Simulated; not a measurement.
# EuV: a trial structure relaxed, part 2 of 4

The task: take a trial cell of EuV to zero force and stress.

DFT PBE, scalar-relativistic, plane waves, PAW. Earlier steps stand in the parts before.

## (3) Full relaxation

Contents of input.yaml:

```yaml
crystal:
  lattice:
    - [0.0, 2.95420263, 2.95420263]
    - [2.95420263, 0.0, 2.95420263]
    - [2.95420263, 2.95420263, 0.0]
  atoms:
    - { symbol: Eu, position: [0.5, 0.5, 0.5], spin: 7.43 }
    - { symbol: V, position: [0.0, 0.0, 0.0], spin: 2.9 }
basis:
  ecutwfc: 420
kpoints:
  mp_grid: { grid: [16, 16, 16] }
hamiltonian:
  xc: pbe
scf:
  occupations: { method: gaussian, width: 0.1 }
output:
  forces: true
  stress: true
  eigenvalues: true
  populations: true
magnetization:
  spin_polarized: true
relax:
  adjacent_minimum: "off"
  f_tol: 0.01
  max_steps: 80
  cell: { stress_tol: 0.05 }
```

Run with:

```sh
$ dft run input.yaml --threads 1 --pin off --max-ram 2560MiB --backend cpu --events-out ev --progress --plain --runs-dir out
```

Standard output:

```text
Warning: where an SCF of this run starts from atoms to list the orders of its open shells, Eu (site 0, from 0) starts with 6.32 μB on its 4f shell and 0.68 μB on its 5d shell, in the place of the 7.43 μB that the deck gives it: its open shells can hold no more by Hund's first rule. To start from spheres of the given moment, type scf.initial_density.shell_occupations: []
Warning: RAYON_NUM_THREADS=1 ignored (pool sized by the plan → 1); use --threads N
Eu: projections on atomic orbitals take those of the free atom [Kr 4d10] 4f7 5s2 5p6 5d0 6s2, of charge +0.00 (hamiltonian.pseudopotentials.projection_atoms); the dataset's partial waves leave at most 1.0e-3 of an orbital's norm unspanned inside its sphere
Engine: dft, aarch64-unknown-linux-gnu
Pseudopotentials: kind: paw
Pseudopotential: Eu, paw, valence charge 17, recommended cutoff 420 eV (normal), Eu.paw
Pseudopotential: V, paw, valence charge 13, recommended cutoff 420 eV (normal), V.paw
Functional definition: PBE
  parameter kappa = 0.804
  parameter beta = 0.06672455060314922
  exchange = pbe_x(kappa = kappa, mu = beta*pi^2/3)
  correlation = pbe_c(beta = beta)
Crystal: 2 atoms, lattice volume = 51.565 Å³
Basis set: ecut = 420 eV, 965 PW (Γ), exchange–correlation on 60×60×60 points (8 copies of the dense FFT grid, shifted against one another)
Bands: 25, of which v1, the nominal top of the filled ones, is band 15 counted from 1 (14 counted from 0)
Symmetry: 48 space group operations
Space group: Fm-3m (ITA 225), of the structure as read, at distance tolerance 3.7e-5 Å
Magnetic group: BNS 225.116 (UNI 1618), of the structure as read, at distance tolerance 3.7e-5 Å
k-points: 145 of 4096
Non-local potential: Eu, projectors of the file, l = 0: 3, l = 1: 2, l = 2: 2, l = 3: 3
Non-local potential: V, projectors of the file, l = 0: 3, l = 1: 2, l = 2: 3, l = 3: 1
PAW form: soft (Blöchl's): semilocal exchange-correlation on the pseudo side does not see the compensation charge
PAW one-centre angular grid: Eu, 590 points (default); XC on 64 Gauss nodes
PAW one-centre angular grid: V, 590 points (default); XC on 64 Gauss nodes
Initial density: superposition of atomic densities (chi_scale 0.1, normalization cell)
Starting moments: Σ|m| = 10.33 μB on 2 of 2 sites
Initial wavefunctions: pseudopotential atomic-orbital guess
Functional: x = pbe(κ = 0.804, μ = 0.2195149727645171), c = pbe(β = 0.06672455060314922)
iter 1 solved again at ethr=1.56e-4 eV; its pass at ethr=3.10e-3 eV (dr2=4.69e-2 eV) is discarded
SCF iter   1: F=—  HF=-11675.472812 eV  |F-HF|=—  |Δ(HF+E_count)|=         —  Δρ=2.98e-2 (↑2.98e-2 ↓2.11e-2)  dr2=4.58e-2  dr2_m=2.97e-1  M=9.865 μB ∫|m|=9.866 μB  β_m=0.30  ethr=1.56e-4  ⟨swp⟩=1.6  Hψ=35316  notcnv=0
Mixer restart at iter 1: flushing history
preconditioner: auto → Kerker (q_TF=auto, 2.493 Å⁻¹)  [metal: Δε(μ)=0.001 eV  Ē_g=9.454 eV  σ=0.100 eV  W_gap=0.01  n_scr=14 (ndim 8)  ℏωp=23.1 eV  f_vac=0.000  D(μ)=5.76/eV (n_scr^D=64)]
spin=Collinear: Kerker preconditioning applied to the charge; magnetization (m = ρ↑ − ρ↓) channel mixes plain (no charge-response kernel on spin).
SCF iter   2: F=—  HF=-11675.902297 eV  |F-HF|=—  |Δ(HF+E_count)|=         —  Δρ=3.77e-2 (↑3.77e-2 ↓1.97e-2)  dr2=2.59e-1  dr2_m=3.76e-1  M=9.585 μB ∫|m|=9.585 μB  β_m=1.00  ethr=1.53e-4  ⟨swp⟩=2.2  Hψ=13214  notcnv=0
Mixer restart at iter 2: flushing history
SCF iter   3: F=—  HF=-11676.138913 eV  |F-HF|=—  |Δ(HF+E_count)|=   2.37e-1  Δρ=5.24e-2 (↑5.24e-2 ↓6.10e-3)  dr2=1.49e0  dr2_m=3.63e-1  M=10.018 μB ∫|m|=10.028 μB  β_m=0.30  ethr=1.67e-4  ⟨swp⟩=3.0  Hψ=18360  notcnv=0
SCF iter   4: F=—  HF=-11676.251357 eV  |F-HF|=—  |Δ(HF+E_count)|=   1.12e-1  Δρ=2.35e-2 (↑2.35e-2 ↓2.81e-3)  dr2=3.65e-1  dr2_m=7.20e-2  M=9.962 μB ∫|m|=9.974 μB  β_m=0.41  ethr=1.67e-4  ⟨swp⟩=2.7  Hψ=16890  notcnv=0  defer=176
SCF iter   5: F=—  HF=-11676.342526 eV  |F-HF|=—  |Δ(HF+E_count)|=   9.12e-2  Δρ=6.30e-3 (↑6.30e-3 ↓2.27e-3)  dr2=4.15e-2  dr2_m=3.88e-3  M=9.957 μB ∫|m|=9.974 μB  β_m=0.64  ethr=1.67e-4  ⟨swp⟩=2.1  Hψ=14610  notcnv=0  defer=184
SCF iter   6: F=—  HF=-11676.359446 eV  |F-HF|=—  |Δ(HF+E_count)|=   1.69e-2  Δρ=5.40e-3 (↑5.40e-3 ↓1.23e-3)  dr2=1.28e-2  dr2_m=3.81e-3  M=9.985 μB ∫|m|=10.009 μB  β_m=0.66  ethr=1.38e-4  ⟨swp⟩=2.0  Hψ=12690  notcnv=0  defer=199
SCF iter   7: F=—  HF=-11676.369680 eV  |F-HF|=—  |Δ(HF+E_count)|=   1.02e-2  Δρ=3.92e-3 (↑3.92e-3 ↓5.38e-4)  dr2=1.02e-2  dr2_m=1.95e-3  M=9.989 μB ∫|m|=10.015 μB  β_m=0.83  ethr=4.27e-5  ⟨swp⟩=2.0  Hψ=12740  notcnv=0  defer=206
SCF iter   8: F=—  HF=-11676.372587 eV  |F-HF|=—  |Δ(HF+E_count)|=   2.91e-3  Δρ=2.10e-3 (↑2.10e-3 ↓3.45e-4)  dr2=2.27e-3  dr2_m=5.06e-4  M=9.996 μB ∫|m|=10.022 μB  β_m=0.92  ethr=3.40e-5  ⟨swp⟩=2.3  Hψ=13480  notcnv=0  defer=206
SCF iter   9: F=—  HF=-11676.373918 eV  |F-HF|=—  |Δ(HF+E_count)|=   1.33e-3  Δρ=2.92e-4 (↑2.92e-4 ↓1.25e-4)  dr2=5.41e-5  dr2_m=1.18e-5  M=10.000 μB ∫|m|=10.027 μB  β_m=0.96  ethr=7.57e-6  ⟨swp⟩=2.0  Hψ=14259  notcnv=0  defer=206
SCF iter  10: F=—  HF=-11676.371828 eV  |F-HF|=—  |Δ(HF+E_count)|=   2.09e-3  Δρ=1.28e-4 (↑1.28e-4 ↓3.84e-5)  dr2=1.27e-5  dr2_m=1.82e-6  M=9.999 μB ∫|m|=10.027 μB  β_m=0.98  ethr=1.80e-7  ⟨swp⟩=2.0  Hψ=11587  notcnv=0  defer=206
SCF iter  11: F=—  HF=-11676.371829 eV  |F-HF|=—  |Δ(HF+E_count)|=   5.44e-7  Δρ=3.70e-5 (↑3.70e-5 ↓1.06e-5)  dr2=1.33e-6  dr2_m=1.33e-7  M=9.999 μB ∫|m|=10.027 μB  β_m=0.99  ethr=4.24e-8  ⟨swp⟩=2.5  Hψ=10540  notcnv=0  defer=206
SCF iter  12: F=—  HF=-11685.284548 eV  |F-HF|=—  |Δ(HF+E_count)|=         —  Δρ=2.11e-1 (↑2.08e-1 ↓2.11e-1)  dr2=1.35e-2  dr2_m=2.07e1  M=3.738 μB ∫|m|=9.270 μB  β_m=1.00  ethr=4.44e-9  ⟨swp⟩=2.2  Hψ=9401  notcnv=0  defer=206
Mixer restart at iter 12: flushing history
SCF iter  13: F=—  HF=-11676.207264 eV  |F-HF|=—  |Δ(HF+E_count)|=    9.08e0  Δρ=1.54e-2 (↑1.42e-2 ↓1.54e-2)  dr2=4.35e-3  dr2_m=1.00e-1  M=3.960 μB ∫|m|=9.110 μB  β_m=0.99  ethr=1.67e-4  ⟨swp⟩=3.5  Hψ=19468  notcnv=0  defer=220
SCF iter  14: F=—  HF=-11676.192628 eV  |F-HF|=—  |Δ(HF+E_count)|=   1.46e-2  Δρ=4.00e-3 (↑1.33e-3 ↓4.00e-3)  dr2=4.42e-3  dr2_m=2.49e-3  M=3.942 μB ∫|m|=9.147 μB  β_m=0.99  ethr=1.45e-5  ⟨swp⟩=2.0  Hψ=16406  notcnv=0  defer=399
SCF iter  15: F=—  HF=-11676.198797 eV  |F-HF|=—  |Δ(HF+E_count)|=         —  Δρ=1.66e-3 (↑7.85e-4 ↓1.66e-3)  dr2=1.18e-3  dr2_m=2.82e-4  M=3.935 μB ∫|m|=9.172 μB  ethr=1.45e-5  ⟨swp⟩=2.0  Hψ=14096  notcnv=0  defer=405
Mixer restart at iter 15: flushing history
SCF iter  16: F=—  HF=-11676.371828 eV  |F-HF|=—  |Δ(HF+E_count)|=         —  Δρ=2.29e-5 (↑2.29e-5 ↓4.35e-6)  dr2=2.91e-7  dr2_m=6.87e-8  M=9.999 μB ∫|m|=10.027 μB  β_m=0.99  ethr=4.44e-9  ⟨swp⟩=3.5  Hψ=20736  notcnv=0  defer=158
SCF iter  17: F=—  HF=-11676.371829 eV  |F-HF|=—  |Δ(HF+E_count)|=   3.87e-8  Δρ=2.56e-5 (↑2.56e-5 ↓2.98e-6)  dr2=3.10e-7  dr2_m=8.20e-8  M=9.999 μB ∫|m|=10.027 μB  β_m=0.73  ethr=9.69e-10  ⟨swp⟩=2.4  Hψ=13311  notcnv=0  defer=158
SCF iter  18: F=—  HF=-11676.371828 eV  |F-HF|=—  |Δ(HF+E_count)|=   5.26e-8  Δρ=9.42e-6 (↑9.42e-6 ↓1.37e-6)  dr2=4.69e-8  dr2_m=1.15e-8  M=9.999 μB ∫|m|=10.027 μB  β_m=0.86  ethr=9.69e-10  ⟨swp⟩=2.0  Hψ=10058  notcnv=0  defer=158
SCF iter  19: F=—  HF=-11676.371828 eV  |F-HF|=—  |Δ(HF+E_count)|=   1.28e-8  Δρ=3.98e-6 (↑3.98e-6 ↓5.90e-7)  dr2=1.08e-8  dr2_m=1.85e-9  M=9.999 μB ∫|m|=10.027 μB  β_m=0.81  ethr=1.56e-10  ⟨swp⟩=2.3  Hψ=9933  notcnv=0  defer=158
SCF iter  20: F=-11676.371828 eV  HF=-11676.371828 eV  |F-HF|=8.74e-8  |Δ(HF+E_count)|=   5.23e-9  Δρ=1.13e-5 (↑1.13e-5 ↓7.47e-7)  dr2=8.75e-8  dr2_m=1.41e-8  M=9.999 μB ∫|m|=10.027 μB  ethr=3.61e-11  ⟨swp⟩=4.7  Hψ=24040  notcnv=0
SCF 1 converged in 20 iterations: F = -11676.371828 eV  dr2 = 8.75e-8
relax step   1: F+E_penalty+E_count = -11676.37182840 eV  Δ(F+E_penalty+E_count) = +0.000e0 eV  max|allowed force component| = 2.518e-29 eV/Å  Δτ_max = 0.0000 Å  P = +3.317 GPa  Ω = 51.565 Å³  (20 SCF iters, dr2 threshold 1.00e-7 eV, accepted)
[... 21 lines left out ...]
relax step   2: F+E_penalty+E_count = -11676.41947701 eV  Δ(F+E_penalty+E_count) = -4.765e-2 eV  max|allowed force component| = 1.492e-29 eV/Å  Δτ_max = 0.0000 Å  P = +0.252 GPa  Ω = 56.381 Å³  energy of the carried Pulay correction = -1.480e-3 eV  (11 SCF iters, dr2 threshold 2.00e-7 eV, accepted)
[... 14 lines left out ...]
relax step   3: F+E_penalty+E_count = -11676.41977686 eV  Δ(F+E_penalty+E_count) = -2.999e-4 eV  max|allowed force component| = 3.734e-29 eV/Å  Δτ_max = 0.0000 Å  P = +0.064 GPa  Ω = 56.818 Å³  energy of the carried Pulay correction = -1.608e-3 eV  (9 SCF iters, dr2 threshold 1.59e-7 eV, accepted)
[... 15 lines left out ...]
relax step   4: F+E_penalty+E_count = -11676.41976485 eV  Δ(F+E_penalty+E_count) = +1.202e-5 eV  max|allowed force component| = 7.126e-29 eV/Å  Δτ_max = 0.0000 Å  P = +0.003 GPa  Ω = 56.967 Å³  energy of the carried Pulay correction = -1.651e-3 eV  (9 SCF iters, dr2 threshold 1.01e-8 eV, accepted)
[... 24 lines left out ...]
relax step   5: F+E_penalty+E_count = -11676.42135800 eV  Δ(F+E_penalty+E_count) = -1.593e-3 eV  max|allowed force component| = 1.367e-28 eV/Å  Δτ_max = 0.0000 Å  P = +0.007 GPa  Ω = 56.967 Å³  stress off target by 6.96e-3 GPa  SCF on the basis re-selected at this cell (its energy is not comparable with the rows above)  (18 SCF iters)
basis re-selected at this cell: Δ(F+E_penalty+E_count) = -1.593e-3 eV, ΔP = +0.004 GPa vs the last step (what re-selecting the basis moved, of the pressure what is left beyond the Pulay correction that the steps carried, after the strain that the cell walked since its last selection, with what the two solves' SCF thresholds leave and, on support functions, any second-order correction that the steps lacked; it is no measure of the basis error at this ecutwfc). This SCF's stress stands 6.96e-3 GPa from its target on what of the cell is left free (relax.cell.stress_tol is 5.00e-2 GPa) and its largest allowed force component is 1.37e-28 eV/Å (relax.f_tol is 1.00e-2 eV/Å): within both
SCF converged after 18 iterations
Magnetization: 10.1445 μB (20.0723 up, 9.9277 down)
Absolute magnetization: 10.1705 μB (∫|ρ↑−ρ↓|, with the PAW one-centre terms)
Spin contamination: 0.0398 ħ² per cell (⟨S²⟩ above its minimum at these occupations)
Per-site moments (μB) at R_I (Å): [(6.7755537621823345, 1.2597595101745966), (2.7315281502879323, 1.2597595101745966)]
Free energy (F): -11676.421358 eV
Harris-Foulkes:  -11676.421358 eV  (|F-HF|=5.46e-12)
Internal energy: -11676.393592 eV  (E = F + TS)
E sigma→0 (E₀):  -11676.407475 eV
Entropy (-TS):   -0.027766 eV (-13.883 meV/atom)
Fermi energy:    10.236846 eV
--- Per-component energies (eV) ---
  E_band       = -249.154690
  E_kinetic    = 690.196139
  E_local      = -3303.453318  (includes V_loc(G=0)·N_el)
  E_nonlocal   = 422.189996
  E_hartree    = 1362.930599
  E_xc         = -307.557138
  E_vxc        = -367.865201  (∫ρ·V_xc dr)
  E_paw        = -7497.678200  (= ΣΔE_a)
  E_vpaw       = -416.083779  (= ΣTr[D̂ρ^β])
  E_aug_tail   = 0.000276  (compensation charges beyond the density's cutoff)
  E_ewald      = -3043.021945
  E_smearing   = -0.027766  (= −TS)
  E_closure    = -0.000000  (closes the sum)
  Σ components = -11676.421358   (vs F -11676.421358, Δ=0.00e0)
--- Forces (eV/Å), atoms counted from 1 ---
  atom   1  Eu     0.00000000     0.00000000     0.00000000
  atom   2  V     -0.00000000     0.00000000    -0.00000000
  max |Σ_I F_I| component: 2.65e-28 eV/Å
--- Stress (GPa, compression-positive) ---
        0.006961       0.000000       0.000000
        0.000000       0.006961       0.000000
        0.000000       0.000000       0.006961
  P = ⅓ Tr σ = 0.0070 GPa (0.070 kbar)
--- Band table (eV; the first three rows and the last of 290) ---
  k-point 0 ↑: bands = ["-54.5444", "-30.9756", "-28.4395", "-28.4395", "-28.4395", "-9.6324", "-9.6324", "-9.6324", "5.3832", "8.6256", "8.6256", "9.0243", "9.0243", "9.0243", "9.6392", "9.6392", "9.6392", "9.6632", "9.7933", "9.7933", "9.7933", "13.9784", "13.9784", "13.9784", "15.3215"]
  k-point 1 ↑: bands = ["-54.5444", "-30.9755", "-28.4395", "-28.4395", "-28.4393", "-9.6398", "-9.6339", "-9.6339", "5.4499", "8.6495", "8.6495", "9.0123", "9.0442", "9.0442", "9.6384", "9.6429", "9.6429", "9.6727", "9.7935", "9.8012", "9.8012", "13.8434", "13.9495", "13.9495", "15.0920"]
  k-point 2 ↑: bands = ["-54.5444", "-30.9754", "-28.4395", "-28.4395", "-28.4388", "-9.6609", "-9.6384", "-9.6384", "5.6470", "8.7190", "8.7190", "8.9833", "9.0998", "9.0998", "9.6344", "9.6552", "9.6552", "9.6975", "9.7939", "9.8264", "9.8264", "13.4869", "13.8116", "13.8116", "14.6814"]
[... 1 line left out ...]
--- Relaxed structure (4 steps of the walk, 4 accepted, 1 SCFs on fresh bases) ---
  F+E_penalty+E_count = -11676.42135800 eV   max|allowed force component| = 1.367e-28 eV/Å   (the final SCF, on the basis selected at the relaxed cell)
  cell:  # Å, volume = 56.9667 Å³
    - [4.171835851933265e-34, 3.053962448908113, 3.053962448908113]
    - [3.053962448908113, -2.292917414803016e-34, 3.053962448908113]
    - [3.053962448908113, 3.053962448908113, 4.553988754400433e-34]
  atoms:
    - { symbol: Eu, position: [0.49999999999999994, 0.49999999999999994, 0.49999999999999994] }
    - { symbol: V, position: [4.101090171165465e-46, -6.790925595690813e-36, -1.2223666071834342e-35] }
--- Löwdin populations: 2 sites ---
  site symbol       q [e]    m [muB]
     0     Eu     17.4430     7.1388
     1      V     12.4696     2.9778
  spilling = 0.002915 (of n_electrons = 30.000000)
```

It took 4.9 min on 1 thread of Arm Neoverse N1, shared host; peak memory 0.71 GiB.

The steps of the relaxation:

```csv
step,E - E(step 1) (eV/cell),largest force component (eV/Å),pressure (GPa),volume (Å³)
1,0.0000,0.0000,3.32,51.56
2,-0.0476,0.0000,0.25,56.38
3,-0.0479,0.0000,0.06,56.82
4,-0.0479,0.0000,0.00,56.97
5,-0.0495,0.0000,0.01,56.97
```

Step 1 is the start. Step 5 repeats the geometry before it on a plane-wave basis chosen anew for that cell, so its energy need not be comparable with the rows above.

Lengths and angles in the start's conventional setting:

|  | before | after | change |
| --- | --- | --- | --- |
| a (Å) | 5.908 | 6.108 | +3.4 % |
| b (Å) | 5.908 | 6.108 | +3.4 % |
| c (Å) | 5.908 | 6.108 | +3.4 % |
| volume (Å³/atom) | 25.78 | 28.48 | +10.5 % |
| shortest distance (Å) | 2.954 | 3.054 | +3.4 % |
| space group (0.01 Å) | Fm-3m | Fm-3m | same |

The run keeps the 48 symmetry operations of the start, so it could not have lowered the symmetry.

Site by site:

| atom | moment in the atom's sphere (μB) | Löwdin electrons |
| --- | --- | --- |
| Eu1 | 6.78 | 17.44 |
| V2 | 2.73 | 12.47 |

(Continued in part 3 of 4.)
